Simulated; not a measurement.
# B2H3OPS: one molecule under many settings, part 2 of 2

Gaussian basis; the settings change from run to run. The steps go on from the part before.

### 7 r2SCAN0/aug-cc-pVTZ

Options: multiplicity 3, atoms shaken by 0.08 Å, D3(BJ) dispersion.

Contents of in.yaml:

```yaml
crystal:
  periodic: [false, false, false]
  atoms:
    - {symbol: B, position_ang: [-0.511059, 1.069449, 0.407123]}
    - {symbol: O, position_ang: [0.924982, 0.805956, 0.601179]}
    - {symbol: B, position_ang: [1.542858, -0.443235, 0.005936]}
    - {symbol: S, position_ang: [0.432806, -1.343558, -1.031298]}
    - {symbol: P, position_ang: [-1.319689, -0.309897, -0.874806]}
    - {symbol: H, position_ang: [-1.183458, 1.816214, 1.106019]}
    - {symbol: H, position_ang: [2.743809, -0.532524, 0.157853]}
    - {symbol: H, position_ang: [-2.032907, -0.922130, 0.128323]}
basis:
  gaussian: {orbitals: aug-cc-pVTZ}
magnetization: {spin_polarized: true, initial_magnetization: 2}
hamiltonian: {xc: {name: r2SCAN0}, dispersion: d3bj}
output: {forces: true}
```

Command:

```
$ dft run in.yaml --threads 2 --pin off --events-out ev --progress --plain --max-ram 4352MiB
```

The log of the run, cut to the lines that bear on the results:

```text
Warning: the engine holds no damping parameters fitted to this dispersion correction and functional, so the run takes those fitted to r2scan0 beside the three-body term, which d3bj leaves out (hamiltonian.dispersion, under Limitations)
Functional definition: r2SCAN0
  name "r2SCAN0"
  cite "Bursch, Neugebauer, Ehlert & Grimme, J. Chem. Phys. 156, 134105 (2022) doi:10.1063/5.0086040"
  cite "Furness, Kaplan, Ning, Perdew & Sun, J. Phys. Chem. Lett. 11, 8208 (2020) doi:10.1021/acs.jpclett.0c02405"
  cite "Furness, Kaplan, Ning, Perdew & Sun, J. Phys. Chem. Lett. 11, 9248 (2020) doi:10.1021/acs.jpclett.0c03077"
  parent r2scan
[...]
1597 factors; their error is unknown
[...]
mean field -23569.28654320 eV, -866.1553046264 hartree, gradient 2.4e-5 eV, S^2 2.021564; 4 other end points of the search recorded, 0 dependent functions left out
[...]
reference -23569.28657345 eV, -866.1553057380 hartree; 27, 25 occupied and 280, 282 virtual orbitals, 1597 factors
Total energy: -23569.35916551 eV, -866.1579734469 hartree
Atom 0 at    -0.511059     1.069449     0.407123 Å, force     2.480943     0.723674     0.211691 eV/Å
Atom 1 at     0.924982     0.805956     0.601179 Å, force    -1.176703    -3.210342    -2.153888 eV/Å
Atom 2 at     1.542858    -0.443235     0.005936 Å, force    -0.684249     5.345587     2.378503 eV/Å
Atom 3 at     0.432806    -1.343558    -1.031298 Å, force     0.178050    -2.217215    -1.331823 eV/Å
Atom 4 at    -1.319689    -0.309897    -0.874806 Å, force     1.256334     2.188350     1.512315 eV/Å
Atom 5 at    -1.183458     1.816214     1.106019 Å, force     0.235196    -0.790361    -0.600692 eV/Å
Atom 6 at     2.743809    -0.532524     0.157853 Å, force    -0.869746    -0.536612    -0.164145 eV/Å
Atom 7 at    -2.032907    -0.922130     0.128323 Å, force    -1.419825    -1.503081     0.148040 eV/Å
Dipole moment:    -0.415098    -0.465889    -0.288520 e Å
```

It took 67 s on 2 threads of Arm Neoverse V1, shared host; peak memory 1.4 GiB.

Largest force 5.891 eV/Å, dipole 3.30 D, ⟨S²⟩ 2.022.

### 8 PBE-QIDH/def2-SVP

Options: atoms shaken by 0.08 Å, the search for lower states set to off.

Contents of in.yaml:

```yaml
crystal:
  periodic: [false, false, false]
  atoms:
    - {symbol: B, position_ang: [-0.568939, 0.886905, 0.203522]}
    - {symbol: O, position_ang: [0.699515, 0.748610, 0.559258]}
    - {symbol: B, position_ang: [1.327448, -0.260473, -0.135317]}
    - {symbol: S, position_ang: [0.511758, -1.386568, -1.097135]}
    - {symbol: P, position_ang: [-1.403517, -0.199268, -0.946808]}
    - {symbol: H, position_ang: [-0.916539, 1.806155, 0.969572]}
    - {symbol: H, position_ang: [2.653609, -0.580267, 0.054959]}
    - {symbol: H, position_ang: [-2.143443, -1.074689, 0.045677]}
basis:
  gaussian: {orbitals: def2-SVP}
hamiltonian: {xc: {name: PBE-QIDH}}
scf: {lower_state_search: off}
output: {forces: true}
```

Launched as before.

The log of the run, cut to the lines that bear on the results:

```text
Functional definition: PBE-QIDH
  name "PBE-QIDH"
  cite "Brémond, Sancho-García, Pérez-Jiménez & Adamo, J. Chem. Phys. 141, 031101 (2014) doi:10.1063/1.4890314"
  cite "Perdew, Burke & Ernzerhof, Phys. Rev. Lett. 77, 3865 (1996) doi:10.1103/PhysRevLett.77.3865"
[...]
889 factors; integrals over basis functions are off by at most 1.0e-3 eV
[...]
mean field -23541.31562315 eV, -865.1273922738 hartree, gradient 9.0e-6 eV, S^2 0.000000; 0 other end points of the search recorded, 0 dependent functions left out
13 core orbitals not correlated: weight in the atoms' cores, before any rotation towards them, 1.000 or more for the frozen orbitals, at most 0.000 for the correlated occupied ones
reference -23541.31563298 eV, -865.1273926353 hartree; 13, 13 occupied and 67, 67 virtual orbitals, 889 factors
second order -18.33723129 eV of doubles, -0.00000000 eV of singles
[...]
Total energy: -23547.42804341 eV, -865.3520195755 hartree
Atom 0 at    -0.568939     0.886905     0.203522 Å, force    -0.577153     3.514054     4.194620 eV/Å
Atom 1 at     0.699515     0.748610     0.559258 Å, force     2.257057    -0.979259    -1.038217 eV/Å
Atom 2 at     1.327448    -0.260473    -0.135317 Å, force     4.857278    -0.191078     2.111802 eV/Å
Atom 3 at     0.511758    -1.386568    -1.097135 Å, force    -2.398757    -0.891667    -1.511791 eV/Å
Atom 4 at    -1.403517    -0.199268    -0.946808 Å, force    -1.222475    -3.251845    -1.295150 eV/Å
Atom 5 at    -0.916539     1.806155     0.969572 Å, force    -1.202000    -0.468525    -1.152042 eV/Å
Atom 6 at     2.653609    -0.580267     0.054959 Å, force    -2.667635     1.062543    -0.331147 eV/Å
Atom 7 at    -2.143443    -1.074689     0.045677 Å, force     0.953686     1.205777    -0.978075 eV/Å
Dipole moment:    -0.283522    -0.040426     0.023564 e Å
Checks for a lower state left out: starts, cluster_reference, orbital_swaps, neighbouring_geometries, increment
```

Wall time 6 s (2 threads of Arm Neoverse V1, shared host).

Largest force 5.502 eV/Å, dipole 1.38 D.

### 9 wB97X-V/def2-mTZVPP

Set apart from the defaults: multiplicity 3, density fitting with cc-pVTZ-jkfit, a grid of angular degree 11, high accuracy.

Contents of in.yaml:

```yaml
crystal:
  periodic: [false, false, false]
  atoms:
    - {symbol: B, position_ang: [-0.543489, 0.925011, 0.366915]}
    - {symbol: O, position_ang: [0.785540, 0.716840, 0.573951]}
    - {symbol: B, position_ang: [1.403830, -0.345591, -0.052503]}
    - {symbol: S, position_ang: [0.410517, -1.417571, -1.096789]}
    - {symbol: P, position_ang: [-1.355846, -0.225202, -0.950373]}
    - {symbol: H, position_ang: [-1.118643, 1.785427, 0.962008]}
    - {symbol: H, position_ang: [2.569540, -0.536533, 0.094460]}
    - {symbol: H, position_ang: [-2.059348, -0.959580, 0.046432]}
basis:
  gaussian: {orbitals: def2-mTZVPP, fitting: {mean_field: cc-pVTZ-jkfit}, final_grid: {core_spheres: 5, valence_spheres: 4, degree: 11}}
magnetization: {spin_polarized: true, initial_magnetization: 2}
hamiltonian: {xc: {name: wB97X-V}}
accuracy: high
output: {forces: true}
```

The command is unchanged.

The log of the run, cut to the lines that bear on the results:

```text
Functional definition: wB97X-V
  name "wB97X-V"
  cite "Mardirossian & Head-Gordon, Phys. Chem. Chem. Phys. 16, 9904 (2014) doi:10.1039/C3CP54374A"
  cite "Becke, J. Chem. Phys. 107, 8554 (1997) doi:10.1063/1.475007"
  cite "Vydrov & Van Voorhis, J. Chem. Phys. 133, 244103 (2010) doi:10.1063/1.3521275"
[...]
      + integral(e_c_pw_opposite_spin*poly(b97_u_opposite, cos0, cos1)) + vv10(b, c)
569 factors; integrals over basis functions are off by at most 2.5e-1 eV
569 factors; integrals over basis functions are off by at most 3.4e-6 eV
[...]
mean field -23568.66022182 eV, -866.1322877403 hartree, gradient 8.9e-8 eV, S^2 2.009377; 6 other end points of the search recorded, 0 dependent functions left out
[...]
reference -23568.66022168 eV, -866.1322877352 hartree; 27, 25 occupied and 104, 106 virtual orbitals, 569 factors
Total energy: -23568.66022168 eV, -866.1322877352 hartree
Atom 0 at    -0.543489     0.925011     0.366915 Å, force    -1.028400     2.413003     0.354318 eV/Å
Atom 1 at     0.785540     0.716840     0.573951 Å, force     2.191416    -1.875943    -1.150062 eV/Å
Atom 2 at     1.403830    -0.345591    -0.052503 Å, force     0.509562     2.030322     1.422424 eV/Å
Atom 3 at     0.410517    -1.417571    -1.096789 Å, force    -1.269488    -0.575187    -0.983232 eV/Å
Atom 4 at    -1.355846    -0.225202    -0.950373 Å, force     1.218110    -0.577470     1.360275 eV/Å
Atom 5 at    -1.118643     1.785427     0.962008 Å, force    -0.464172    -0.196042    -0.159866 eV/Å
Atom 6 at     2.569540    -0.536533     0.094460 Å, force    -0.047372    -0.239956     0.003525 eV/Å
Atom 7 at    -2.059348    -0.959580     0.046432 Å, force    -1.109657    -0.978728    -0.847382 eV/Å
Dipole moment:    -0.352025    -0.404514    -0.350550 e Å
```

It took 56 s on 2 threads of Arm Neoverse V1, shared host; peak memory 0.4 GiB.

Largest force 3.105 eV/Å, dipole 3.08 D, ⟨S²⟩ 2.009.

### 10 All runs side by side

```csv
level,charge,multiplicity,geometry,functions,energy (eV),time
SPW92/STO-3G,-1,2,relaxed,36,-23198.887,0.75 s
revPBE0/def2-mTZVPP,0,1,shaken,131,-23572.821,12 s
BLYP/x2c-TZVPPall,0,1,relaxed,219,-23631.313,3.9 s
wB97X-V/def2-mTZVP,0,1,shaken,115,-23569.060,7 s
revPBE/6-31G,0,1,relaxed,59,-23567.616,1.4 s
r2SCAN0/aug-cc-pVTZ,0,3,shaken,307,-23569.359,67 s
PBE-QIDH/def2-SVP,0,1,shaken,93,-23547.428,6 s
wB97X-V/def2-mTZVPP,0,3,relaxed,131,-23568.660,56 s
```

### 11 Summary of results

The summary covers parts 1 to 2.

| quantity | value |
| --- | --- |
| runs | 8 |
| quickest | SPW92/STO-3G, 0.75 s |
| slowest | r2SCAN0/aug-cc-pVTZ, 67 s |
| spread of total energies, same state and geometry | 63.7 eV |

What this shows: r2SCAN0/aug-cc-pVTZ took 89 times as long as SPW92/STO-3G. The jobs differ in tasks and options as well as level. The totals spread over 64 eV; they can't be compared across methods or bases. Some of these runs are scalar-relativistic and others not, which shifts the totals of all-electron atoms past neon by eV; core potentials, where a basis has them, take the core out of the total altogether. At the PBE0-D4/def2-TZVP geometry and in the same state, runs without warnings or point charges leave forces up to 2.67 eV/Å (revPBE/6-31G), against 12.8 eV/Å where the atoms were moved.
